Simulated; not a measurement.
# Ta3SiC2: what a guessed cell relaxes into, part 2 of 4

Where does this trial cell of Ta3SiC2 go when cell and atoms are let free?

DFT PBE, scalar-relativistic, plane waves, PAW. The steps go on from the part before.

## (3) Rough relaxation on the coarse mesh

File input.yaml:

```yaml
crystal:
  lattice:
    - [2.50865522, -4.20341502, 0.0]
    - [2.50865522, 4.20341502, 0.0]
    - [0.0, 0.0, 3.93979805]
  atoms:
    - { symbol: Ta, position: [0.1601293, 0.8398707, 0.0] }
    - { symbol: Ta, position: [0.8398707, 0.1601293, 0.0] }
    - { symbol: Ta, position: [0.0, 0.0, 0.5] }
    - { symbol: Si, position: [0.5, 0.5, 0.0] }
    - { symbol: C, position: [0.0, 0.5, 0.5] }
    - { symbol: C, position: [0.5, 0.0, 0.5] }
basis:
  ecutwfc: 420
kpoints:
  mp_grid: { grid: [4, 4, 4] }
hamiltonian:
  xc: pbe
scf:
  occupations: { method: gaussian, width: 0.1 }
  lower_state_search: "off"
output:
  forces: true
  stress: true
  eigenvalues: true
relax:
  adjacent_minimum: "off"
  f_tol: 0.04
  max_steps: 70
  cell: { stress_tol: 0.4 }
```

Started as:

```sh
$ dft run input.yaml --threads 1 --pin off --max-ram 2560MiB --backend cpu --events-out ev --progress --plain --runs-dir out
```

What it wrote:

```text
Warning: RAYON_NUM_THREADS=1 ignored (pool sized by the plan → 1); use --threads N
Engine: dft, aarch64-unknown-linux-gnu
Pseudopotentials: kind: paw
Pseudopotential: Ta, paw, valence charge 13, recommended cutoff 420 eV (normal), Ta.paw
Pseudopotential: Si, paw, valence charge 4, recommended cutoff 420 eV (normal), Si.paw
Pseudopotential: C, paw, valence charge 4, recommended cutoff 420 eV (normal), C.paw
Functional definition: PBE
  parameter kappa = 0.804
  parameter beta = 0.06672455060314922
  exchange = pbe_x(kappa = kappa, mu = beta*pi^2/3)
  correlation = pbe_c(beta = beta)
Crystal: 6 atoms, lattice volume = 83.090 Å³
Basis set: ecut = 420 eV, 1647 PW (Γ), exchange–correlation on 72×72×54 points (8 copies of the dense FFT grid, shifted against one another)
Bands: 32, of which v1, the nominal top of the filled ones, is band 26 counted from 1 (25 counted from 0)
Symmetry: 8 space group operations
Space group: Cmmm (ITA 65), of the structure as read, at distance tolerance 4.4e-5 Å
k-points: 21 of 64
Non-local potential: Ta, projectors of the file, l = 0: 3, l = 1: 2, l = 2: 2, l = 3: 1
Non-local potential: Si, projectors of the file, l = 0: 2, l = 1: 2, l = 2: 2
Non-local potential: C, projectors of the file, l = 0: 2, l = 1: 2, l = 2: 1
PAW form: soft (Blöchl's): semilocal exchange-correlation on the pseudo side does not see the compensation charge
PAW one-centre angular grid: Ta, 590 points (default); XC on 64 Gauss nodes
PAW one-centre angular grid: Si, 110 points (default); XC on 64 Gauss nodes
PAW one-centre angular grid: C, 110 points (default); XC on 64 Gauss nodes
Initial density: superposition of atomic densities (neutral atoms: chi_scale 0, normalization atom), corrected by the library's trained network
Initial wavefunctions: pseudopotential atomic-orbital guess
Functional: x = pbe(κ = 0.804, μ = 0.2195149727645171), c = pbe(β = 0.06672455060314922)
SCF iter   1: F=—  HF=-30926.303809 eV  |F-HF|=—  |Δ(HF+E_count)|=         —  Δρ=1.07e-2  dr2=8.94e-2  ethr=1.77e-3  ⟨swp⟩=6.0  Hψ=2842  notcnv=0
preconditioner: auto → Kerker (q_TF=auto, 2.515 Å⁻¹)  [metal: Δε(μ)=0.026 eV  Ē_g=6.518 eV  σ=0.100 eV  W_gap=0.14  n_scr=22 (ndim 8)  ℏωp=21.2 eV  f_vac=0.000  D(μ)=4.05/eV (n_scr^D=34)]
SCF iter   2: F=—  HF=-30926.290692 eV  |F-HF|=—  |Δ(HF+E_count)|=   1.31e-2  Δρ=5.90e-3  dr2=2.11e-2  ethr=1.75e-4  ⟨swp⟩=1.2  Hψ=845  notcnv=0
SCF iter   3: F=—  HF=-30926.286902 eV  |F-HF|=—  |Δ(HF+E_count)|=   3.79e-3  Δρ=1.51e-3  dr2=2.26e-3  ethr=4.14e-5  ⟨swp⟩=2.7  Hψ=1084  notcnv=0
SCF iter   4: F=—  HF=-30926.286603 eV  |F-HF|=—  |Δ(HF+E_count)|=   2.99e-4  Δρ=3.62e-4  dr2=9.76e-5  ethr=4.43e-6  ⟨swp⟩=2.0  Hψ=883  notcnv=0
SCF iter   5: F=—  HF=-30926.286632 eV  |F-HF|=—  |Δ(HF+E_count)|=   2.89e-5  Δρ=9.26e-5  dr2=1.24e-5  ethr=1.91e-7  ⟨swp⟩=2.0  Hψ=905  notcnv=0
SCF iter   6: F=—  HF=-30926.286632 eV  |F-HF|=—  |Δ(HF+E_count)|=   1.27e-7  Δρ=2.69e-5  dr2=6.43e-7  ethr=2.43e-8  ⟨swp⟩=2.0  Hψ=851  notcnv=0
SCF iter   7: F=-30926.286632 eV  HF=-30926.286632 eV  |F-HF|=7.47e-9  |Δ(HF+E_count)|=   2.38e-7  Δρ=7.76e-6  dr2=6.34e-8  ethr=1.96e-10  ⟨swp⟩=9.6  Hψ=2981  notcnv=0
SCF 1 converged in 7 iterations: F = -30926.286632 eV  dr2 = 6.34e-8
relax step   1: F+E_penalty+E_count = -30926.28663199 eV  Δ(F+E_penalty+E_count) = +0.000e0 eV  max|allowed force component| = 7.105e0 eV/Å  Δτ_max = 0.0000 Å  P = +17.009 GPa  Ω = 83.090 Å³  (7 SCF iters, dr2 threshold 1.00e-7 eV, accepted)
[... from here on, the SCF cycles and remarks between the steps are left out ...]
relax step   2: F+E_penalty+E_count = -30928.51217119 eV  Δ(F+E_penalty+E_count) = -2.226e0 eV  max|allowed force component| = 1.659e0 eV/Å  Δτ_max = 0.1958 Å  P = +2.103 GPa  Ω = 85.372 Å³  energy of the carried Pulay correction = -2.218e-3 eV  (8 SCF iters, dr2 threshold 6.00e-7 eV, accepted)
relax step   3: F+E_penalty+E_count = -30928.80348072 eV  Δ(F+E_penalty+E_count) = -2.913e-1 eV  max|allowed force component| = 4.573e-2 eV/Å  Δτ_max = 0.0490 Å  P = +2.818 GPa  Ω = 83.840 Å³  energy of the carried Pulay correction = -7.358e-4 eV  (7 SCF iters, dr2 threshold 6.00e-7 eV, accepted)
relax step   4: F+E_penalty+E_count = -30928.84252651 eV  Δ(F+E_penalty+E_count) = -3.905e-2 eV  max|allowed force component| = 2.625e-1 eV/Å  Δτ_max = 0.0054 Å  P = -0.264 GPa  Ω = 84.803 Å³  energy of the carried Pulay correction = -1.670e-3 eV  (7 SCF iters, dr2 threshold 6.00e-7 eV, accepted)
relax step   5: F+E_penalty+E_count = -30928.87275712 eV  Δ(F+E_penalty+E_count) = -3.023e-2 eV  max|allowed force component| = 1.164e-1 eV/Å  Δτ_max = 0.0112 Å  P = -1.722 GPa  Ω = 85.208 Å³  energy of the carried Pulay correction = -2.061e-3 eV  (7 SCF iters, dr2 threshold 6.00e-7 eV, accepted)
relax step   6: F+E_penalty+E_count = -30928.93038898 eV  Δ(F+E_penalty+E_count) = -5.763e-2 eV  max|allowed force component| = 8.886e-2 eV/Å  Δτ_max = 0.0019 Å  P = -1.810 GPa  Ω = 85.021 Å³  energy of the carried Pulay correction = -1.881e-3 eV  (7 SCF iters, dr2 threshold 6.00e-7 eV, accepted)
relax step   7: F+E_penalty+E_count = -30929.13789243 eV  Δ(F+E_penalty+E_count) = -2.075e-1 eV  max|allowed force component| = 9.660e-2 eV/Å  Δτ_max = 0.0032 Å  P = +1.494 GPa  Ω = 83.951 Å³  energy of the carried Pulay correction = -8.439e-4 eV  (7 SCF iters, dr2 threshold 6.00e-7 eV, accepted)
relax step   8: F+E_penalty+E_count = -30929.38433233 eV  Δ(F+E_penalty+E_count) = -2.464e-1 eV  max|allowed force component| = 2.426e-1 eV/Å  Δτ_max = 0.0004 Å  P = +2.381 GPa  Ω = 84.498 Å³  energy of the carried Pulay correction = -1.376e-3 eV  (7 SCF iters, dr2 threshold 6.00e-7 eV, accepted)
relax step   9: F+E_penalty+E_count = -30929.66589948 eV  Δ(F+E_penalty+E_count) = -2.816e-1 eV  max|allowed force component| = 1.470e-1 eV/Å  Δτ_max = 0.0181 Å  P = +4.819 GPa  Ω = 84.899 Å³  energy of the carried Pulay correction = -1.764e-3 eV  (7 SCF iters, dr2 threshold 6.00e-7 eV, accepted)
relax step  10: F+E_penalty+E_count = -30929.94981698 eV  Δ(F+E_penalty+E_count) = -2.839e-1 eV  max|allowed force component| = 2.238e-1 eV/Å  Δτ_max = 0.0090 Å  P = +1.709 GPa  Ω = 87.315 Å³  energy of the carried Pulay correction = -4.060e-3 eV  (6 SCF iters, dr2 threshold 6.00e-7 eV, accepted)
relax step  11: F+E_penalty+E_count = -30930.33045340 eV  Δ(F+E_penalty+E_count) = -3.806e-1 eV  max|allowed force component| = 3.427e-1 eV/Å  Δτ_max = 0.0138 Å  P = +1.539 GPa  Ω = 88.264 Å³  energy of the carried Pulay correction = -4.944e-3 eV  (6 SCF iters, dr2 threshold 6.00e-7 eV, accepted)
relax step  12: F+E_penalty+E_count = -30930.76395283 eV  Δ(F+E_penalty+E_count) = -4.335e-1 eV  max|allowed force component| = 1.756e-1 eV/Å  Δτ_max = 0.0131 Å  P = +2.353 GPa  Ω = 88.842 Å³  energy of the carried Pulay correction = -5.477e-3 eV  (6 SCF iters, dr2 threshold 6.00e-7 eV, accepted)
relax step  13: F+E_penalty+E_count = -30930.99940134 eV  Δ(F+E_penalty+E_count) = -2.354e-1 eV  max|allowed force component| = 3.737e-1 eV/Å  Δτ_max = 0.0030 Å  P = +5.448 GPa  Ω = 89.127 Å³  energy of the carried Pulay correction = -5.740e-3 eV  (6 SCF iters, dr2 threshold 6.00e-7 eV, accepted)
relax step  14: F+E_penalty+E_count = -30930.99435044 eV  Δ(F+E_penalty+E_count) = +5.051e-3 eV  max|allowed force component| = 1.070e-2 eV/Å  Δτ_max = 0.0057 Å  P = -4.501 GPa  Ω = 92.964 Å³  energy of the carried Pulay correction = -9.183e-3 eV  (6 SCF iters, dr2 threshold 6.00e-7 eV, rejected (line search))
relax step  15: F+E_penalty+E_count = -30931.04638674 eV  Δ(F+E_penalty+E_count) = -4.699e-2 eV  max|allowed force component| = 1.906e-3 eV/Å  Δτ_max = 0.0143 Å  P = +0.871 GPa  Ω = 91.219 Å³  energy of the carried Pulay correction = -7.636e-3 eV  (8 SCF iters, accepted)
relax step  16: F+E_penalty+E_count = -30931.02649158 eV  Δ(F+E_penalty+E_count) = +1.990e-2 eV  max|allowed force component| = 8.303e-1 eV/Å  Δτ_max = 0.0010 Å  P = -2.605 GPa  Ω = 93.156 Å³  energy of the carried Pulay correction = -9.352e-3 eV  (6 SCF iters, dr2 threshold 6.00e-7 eV, rejected (line search))
relax step  17: F+E_penalty+E_count = -30931.05556362 eV  Δ(F+E_penalty+E_count) = -9.177e-3 eV  max|allowed force component| = 1.796e-1 eV/Å  Δτ_max = 0.0081 Å  P = -0.178 GPa  Ω = 92.051 Å³  energy of the carried Pulay correction = -8.378e-3 eV  (7 SCF iters, accepted)
relax step  18: F+E_penalty+E_count = -30931.06660682 eV  Δ(F+E_penalty+E_count) = -1.104e-2 eV  max|allowed force component| = 1.634e-1 eV/Å  Δτ_max = 0.0155 Å  P = -0.216 GPa  Ω = 92.682 Å³  energy of the carried Pulay correction = -8.935e-3 eV  (6 SCF iters, dr2 threshold 6.00e-7 eV, accepted)
relax step  19: F+E_penalty+E_count = -30931.07887711 eV  Δ(F+E_penalty+E_count) = -1.227e-2 eV  max|allowed force component| = 9.687e-2 eV/Å  Δτ_max = 0.0259 Å  P = -0.024 GPa  Ω = 93.579 Å³  energy of the carried Pulay correction = -9.721e-3 eV  (6 SCF iters, dr2 threshold 6.00e-7 eV, accepted)
relax step  20: F+E_penalty+E_count = -30931.07966221 eV  Δ(F+E_penalty+E_count) = -7.851e-4 eV  max|allowed force component| = 1.269e-1 eV/Å  Δτ_max = 0.0252 Å  P = -0.262 GPa  Ω = 94.403 Å³  energy of the carried Pulay correction = -1.044e-2 eV  (6 SCF iters, dr2 threshold 5.86e-7 eV, accepted)
relax step  21: F+E_penalty+E_count = -30931.08102974 eV  Δ(F+E_penalty+E_count) = -1.368e-3 eV  max|allowed force component| = 1.968e-2 eV/Å  Δτ_max = 0.0069 Å  P = +0.414 GPa  Ω = 93.940 Å³  energy of the carried Pulay correction = -1.004e-2 eV  (6 SCF iters, dr2 threshold 6.00e-7 eV, accepted)
relax step  22: F+E_penalty+E_count = -30931.08121695 eV  Δ(F+E_penalty+E_count) = -1.872e-4 eV  max|allowed force component| = 2.119e-3 eV/Å  Δτ_max = 0.0021 Å  P = -0.096 GPa  Ω = 94.073 Å³  energy of the carried Pulay correction = -1.015e-2 eV  (6 SCF iters, dr2 threshold 6.00e-7 eV, accepted)
relax step  23: F+E_penalty+E_count = -30931.70448474 eV  Δ(F+E_penalty+E_count) = -6.233e-1 eV  max|allowed force component| = 7.898e-3 eV/Å  Δτ_max = 0.0000 Å  P = +4.991 GPa  Ω = 94.073 Å³  stress off target by 1.44e1 GPa  SCF on the basis re-selected at this cell (its energy is not comparable with the rows above)  (7 SCF iters)
relax step  24: F+E_penalty+E_count = -30931.97812664 eV  Δ(F+E_penalty+E_count) = -2.736e-1 eV  max|allowed force component| = 3.867e-1 eV/Å  Δτ_max = 0.0275 Å  P = +7.164 GPa  Ω = 93.489 Å³  energy of the carried Pulay correction = +8.232e-4 eV  (7 SCF iters, dr2 threshold 6.00e-7 eV, accepted)
relax step  25: F+E_penalty+E_count = -30932.23678364 eV  Δ(F+E_penalty+E_count) = -2.587e-1 eV  max|allowed force component| = 6.250e-1 eV/Å  Δτ_max = 0.0430 Å  P = +0.919 GPa  Ω = 95.890 Å³  energy of the carried Pulay correction = -1.385e-3 eV  (8 SCF iters, dr2 threshold 6.00e-7 eV, accepted)
relax step  26: F+E_penalty+E_count = -30932.54161341 eV  Δ(F+E_penalty+E_count) = -3.048e-1 eV  max|allowed force component| = 2.468e-1 eV/Å  Δτ_max = 0.0058 Å  P = +2.242 GPa  Ω = 95.664 Å³  energy of the carried Pulay correction = -8.929e-4 eV  (6 SCF iters, dr2 threshold 6.00e-7 eV, accepted)
relax step  27: F+E_penalty+E_count = -30932.81297313 eV  Δ(F+E_penalty+E_count) = -2.714e-1 eV  max|allowed force component| = 6.370e-1 eV/Å  Δτ_max = 0.0499 Å  P = +1.091 GPa  Ω = 94.355 Å³  energy of the carried Pulay correction = +6.308e-4 eV  (7 SCF iters, dr2 threshold 6.00e-7 eV, accepted)
relax step  28: F+E_penalty+E_count = -30932.93619602 eV  Δ(F+E_penalty+E_count) = -1.232e-1 eV  max|allowed force component| = 1.047e-1 eV/Å  Δτ_max = 0.0020 Å  P = +2.033 GPa  Ω = 94.008 Å³  energy of the carried Pulay correction = +1.195e-3 eV  (6 SCF iters, dr2 threshold 6.00e-7 eV, accepted)
relax step  29: F+E_penalty+E_count = -30932.95016859 eV  Δ(F+E_penalty+E_count) = -1.397e-2 eV  max|allowed force component| = 3.797e-2 eV/Å  Δτ_max = 0.0065 Å  P = -0.412 GPa  Ω = 95.804 Å³  energy of the carried Pulay correction = -5.001e-4 eV  (6 SCF iters, dr2 threshold 6.00e-7 eV, accepted)
relax step  30: F+E_penalty+E_count = -30932.95091793 eV  Δ(F+E_penalty+E_count) = -7.493e-4 eV  max|allowed force component| = 1.136e-2 eV/Å  Δτ_max = 0.0007 Å  P = +0.066 GPa  Ω = 95.565 Å³  energy of the carried Pulay correction = -2.637e-4 eV  (5 SCF iters, dr2 threshold 6.00e-7 eV, accepted)
relax step  31: F+E_penalty+E_count = -30932.99421962 eV  Δ(F+E_penalty+E_count) = -4.330e-2 eV  max|allowed force component| = 6.164e-3 eV/Å  Δτ_max = 0.0000 Å  P = +0.405 GPa  Ω = 95.565 Å³  stress off target by 1.15e0 GPa  SCF on the basis re-selected at this cell (its energy is not comparable with the rows above)  (7 SCF iters)
relax step  32: F+E_penalty+E_count = -30932.99574158 eV  Δ(F+E_penalty+E_count) = -1.522e-3 eV  max|allowed force component| = 8.018e-3 eV/Å  Δτ_max = 0.0002 Å  P = +0.023 GPa  Ω = 95.856 Å³  energy of the carried Pulay correction = -2.888e-4 eV  (5 SCF iters, dr2 threshold 6.00e-7 eV, accepted)
relax step  33: F+E_penalty+E_count = -30932.99609021 eV  Δ(F+E_penalty+E_count) = -3.486e-4 eV  max|allowed force component| = 8.329e-3 eV/Å  Δτ_max = 0.0000 Å  P = +0.024 GPa  Ω = 95.856 Å³  stress off target by 1.13e-1 GPa  SCF on the basis re-selected at this cell (its energy is not comparable with the rows above)  (5 SCF iters)
basis re-selected at this cell: Δ(F+E_penalty+E_count) = -3.486e-4 eV, ΔP = +0.002 GPa vs the last step (what re-selecting the basis moved, of the pressure what is left beyond the Pulay correction that the steps carried, after the strain that the cell walked since its last selection, with what the two solves' SCF thresholds leave and, on support functions, any second-order correction that the steps lacked; it is no measure of the basis error at this ecutwfc). This SCF's stress stands 1.13e-1 GPa from its target on what of the cell is left free (relax.cell.stress_tol is 4.00e-1 GPa) and its largest allowed force component is 8.33e-3 eV/Å (relax.f_tol is 4.00e-2 eV/Å): within both
SCF converged after 5 iterations
Free energy (F): -30932.996090 eV
Harris-Foulkes:  -30932.996090 eV  (|F-HF|=4.91e-10)
Internal energy: -30932.975305 eV  (E = F + TS)
E sigma→0 (E₀):  -30932.985698 eV
Entropy (-TS):   -0.020785 eV (-3.464 meV/atom)
Fermi energy:    13.201399 eV
--- Per-component energies (eV) ---
  E_band       = -473.100010
  E_kinetic    = 1308.942355
  E_local      = -3016.975679  (includes V_loc(G=0)·N_el)
  E_nonlocal   = 124.210499
  E_hartree    = 1120.267531
  E_xc         = -804.887021
  E_vxc        = -775.533124  (∫ρ·V_xc dr)
  E_paw        = -25900.405536  (= ΣΔE_a)
  E_vpaw       = -354.280360  (= ΣTr[D̂ρ^β])
  E_aug_tail   = 0.000467  (compensation charges beyond the density's cutoff)
  E_ewald      = -3764.127921
  E_smearing   = -0.020785  (= −TS)
  E_closure    = -0.000000  (closes the sum)
  Σ components = -30932.996090   (vs F -30932.996090, Δ=0.00e0)
--- Forces (eV/Å), atoms counted from 1 ---
  atom   1  Ta     0.00000000     0.00832852     0.00000000
  atom   2  Ta     0.00000000    -0.00832852     0.00000000
  atom   3  Ta     0.00000000     0.00000000     0.00000000
  atom   4  Si    -0.00000000     0.00000000     0.00000000
  atom   5  C      0.00000000     0.00000000     0.00000000
  atom   6  C      0.00000000     0.00000000     0.00000000
  max |Σ_I F_I| component: 3.16e-30 eV/Å
--- Stress (GPa, compression-positive) ---
        0.024513       0.000000       0.000000
        0.000000       0.112801       0.000000
        0.000000       0.000000      -0.064994
  P = ⅓ Tr σ = 0.0241 GPa (0.241 kbar)
--- Band table (eV; the first three rows and the last of 21) ---
  k-point 0: bands = ["-54.5539", "-54.5166", "-54.5040", "-21.3840", "-21.2935", "-21.2564", "-21.2390", "-21.0400", "-20.8749", "-20.7538", "-20.7298", "-20.7172", "0.0073", "3.6768", "4.6752", "5.8009", "7.3782", "10.0548", "10.0692", "10.2892", "10.9725", "11.0009", "11.5047", "12.0061", "12.2407", "13.2523", "14.4061", "15.0597", "15.6374", "15.6511", "15.6981", "16.2960"]
[... 3 lines left out ...]
--- Relaxed structure (30 steps of the walk, 28 accepted, 3 SCFs on fresh bases) ---
  F+E_penalty+E_count = -30932.99609021 eV   max|allowed force component| = 8.329e-3 eV/Å   (the final SCF, on the basis selected at the relaxed cell)
  cell:  # Å, volume = 95.8561 Å³
    - [2.2140120939717893, -7.19448081887934, 0.0]
    - [2.2140120939717893, 7.19448081887934, 0.0]
    - [0.0, 0.0, 3.008917952240621]
  atoms:
    - { symbol: Ta, position: [0.18085003180757986, 0.8191499681924201, 0.0] }
    - { symbol: Ta, position: [0.8191499681924201, 0.18085003180757986, 0.0] }
    - { symbol: Ta, position: [-9.629522879262466e-19, 9.62952287926247e-19, 0.5] }
    - { symbol: Si, position: [0.5, 0.5, 0.0] }
    - { symbol: C, position: [0.0, 0.5, 0.5] }
    - { symbol: C, position: [0.5, 0.0, 0.5] }
```

It took 2 min on 1 thread of Arm Neoverse V2, shared host; peak memory 0.41 GiB.

Relaxation path:

```
step  E - E(step 1) (eV/cell)  largest force component (eV/Å)  pressure (GPa)  volume (Å³)
   1                   0.0000                          7.1048           17.01        83.09
   2                  -2.2255                          1.6588            2.10        85.37
   3                  -2.5168                          0.0457            2.82        83.84
   4                  -2.5559                          0.2625           -0.26        84.80
   5                  -2.5861                          0.1164           -1.72        85.21
   6                  -2.6438                          0.0889           -1.81        85.02
   7                  -2.8513                          0.0966            1.49        83.95
   8                  -3.0977                          0.2426            2.38        84.50
   9                  -3.3793                          0.1470            4.82        84.90
  10                  -3.6632                          0.2238            1.71        87.32
  11                  -4.0438                          0.3427            1.54        88.26
  12                  -4.4773                          0.1756            2.35        88.84
  13                  -4.7128                          0.3737            5.45        89.13
  14                  -4.7077                          0.0107           -4.50        92.96
  15                  -4.7598                          0.0019            0.87        91.22
  16                  -4.7399                          0.8303           -2.60        93.16
  17                  -4.7689                          0.1796           -0.18        92.05
  18                  -4.7800                          0.1634           -0.22        92.68
  19                  -4.7922                          0.0969           -0.02        93.58
  20                  -4.7930                          0.1269           -0.26        94.40
  21                  -4.7944                          0.0197            0.41        93.94
  22                  -4.7946                          0.0021           -0.10        94.07
  23                  -5.4179                          0.0079            4.99        94.07
  24                  -5.6915                          0.3867            7.16        93.49
  25                  -5.9502                          0.6250            0.92        95.89
  26                  -6.2550                          0.2468            2.24        95.66
  27                  -6.5263                          0.6370            1.09        94.35
  28                  -6.6496                          0.1047            2.03        94.01
  29                  -6.6635                          0.0380           -0.41        95.80
  30                  -6.6643                          0.0114            0.07        95.56
  31                  -6.7076                          0.0062            0.41        95.56
  32                  -6.7091                          0.0080            0.02        95.86
  33                  -6.7095                          0.0083            0.02        95.86
```

Step 1 is the start. Steps 23, 31, 33 each repeat the geometry before them on a plane-wave basis chosen anew, so the energy can jump there without any move. Steps 14, 16 were tried and not accepted.

Lengths and angles in the start's conventional setting:

|  | before | after | change |
| --- | --- | --- | --- |
| a (Å) | 5.017 | 4.428 | -11.7 % |
| b (Å) | 8.407 | 14.389 | +71.2 % |
| c (Å) | 3.940 | 3.009 | -23.6 % |
| volume (Å³/atom) | 13.85 | 15.98 | +15.4 % |
| shortest distance (Å) | 2.386 | 2.116 | -11.3 % |
| space group (0.01 Å) | Cmmm | Cmmm | same |

The run keeps the 8 symmetry operations of the start, so it could not have lowered the symmetry.

[end of part 2 of 4]
